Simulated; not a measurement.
# ZrS2: the cost of one run

Computed with an electronic-structure code (DFT PBE, scalar-relativistic, plane waves, PAW, unless a step's input says otherwise).

## Step 1: The structure to begin with

Symmetry: P-3m1, No. 164, trigonal system. The conventional cell has a = 3.630 Å, b = 3.630 Å, c = 5.850 Å, α = 90.00°, β = 90.00°, γ = 120.00°. Zr (site symmetry -3m) is surrounded by 6 S at 2.55 Å. S (site symmetry 3m) is surrounded by 3 Zr at 2.55 Å.

Structure file:

```xyz
12
Lattice="1.8150 3.1437 -5.8500 1.8150 3.1437 5.8500 3.6300 -6.2873 0.0000" Properties=species:S:1:pos:R:3 pbc="T T T"
Zr    1.8150   -3.1437    0.0000
Zr    0.0000    0.0000    0.0000
Zr    3.6300    0.0000    0.0000
Zr    1.8150    3.1437    0.0000
S     1.8150   -1.0479    1.4578
S     3.6300   -4.1916    1.4578
S     3.6300    2.0958    1.4578
S     5.4450   -1.0479    1.4578
S     5.4450    1.0479   -1.4578
S     3.6300    4.1916   -1.4578
S     3.6300   -2.0958   -1.4578
S     1.8150    1.0479   -1.4578
```

The cell is taken as given, not relaxed at this level.

## Step 2: The reference cell

The cell is repeated 4 times, 12 atoms in all. The reference gives a free energy of -23970.3936 eV, pressure 3.00 GPa, largest force 0.094 eV/Å and gap on the mesh 0.80 eV. It was computed beforehand with the settings of the runs below.

## Step 3: The scan: rattled cells

All atoms are moved at random with no net shift, in some cells together with a random strain.

## Step 4: Point rms move = 0.163 Å

input.yaml

```yaml
crystal:
  lattice:
    - [1.9494297358, 2.9045541782, -5.9643662909]
    - [1.7082395249, 3.0473530912, 5.9662727421]
    - [3.8491500543, -6.0624587572, -0.1515680297]
  atoms:
    - { symbol: Zr, position: [-0.0168046884, -0.0017317811, 0.5146119025] }
    - { symbol: Zr, position: [-0.0216560159, -0.0084084647, 0.0089133094] }
    - { symbol: Zr, position: [0.512150327, 0.506986678, 0.5112906665] }
    - { symbol: Zr, position: [0.4901134134, 0.4748138225, -0.0104587851] }
    - { symbol: S, position: [0.0347150057, 0.2927186667, 0.3293823825] }
    - { symbol: S, position: [0.0695184048, 0.3321236773, 0.8503415315] }
    - { symbol: S, position: [0.533195415, 0.7740278389, 0.3445221674] }
    - { symbol: S, position: [0.535249677, 0.7903095884, 0.8290268865] }
    - { symbol: S, position: [0.9694091589, 0.7137204875, 0.6616092883] }
    - { symbol: S, position: [0.9406030647, 0.6984896942, 0.1161362829] }
    - { symbol: S, position: [0.4860376967, 0.2222257533, 0.6751422938] }
    - { symbol: S, position: [0.467468541, 0.2047240391, 0.1694820738] }
basis:
  ecutwfc: 420
kpoints:
  mp_grid: { grid: [6, 6, 6] }
hamiltonian:
  xc: pbe
scf:
  occupations: { method: gaussian, width: 0.05 }
output:
  forces: true
  stress: true
  eigenvalues: true
```

The run is started by

```
> dft run input.yaml --threads 2 --pin off --max-ram 5120MiB --backend cpu --events-out ev --progress --plain --runs-dir out
```

Q: Estimate wall time and peak memory on 2 threads of Arm Neoverse V2, shared host.

About 80 s, with a peak of 1.4 GiB.
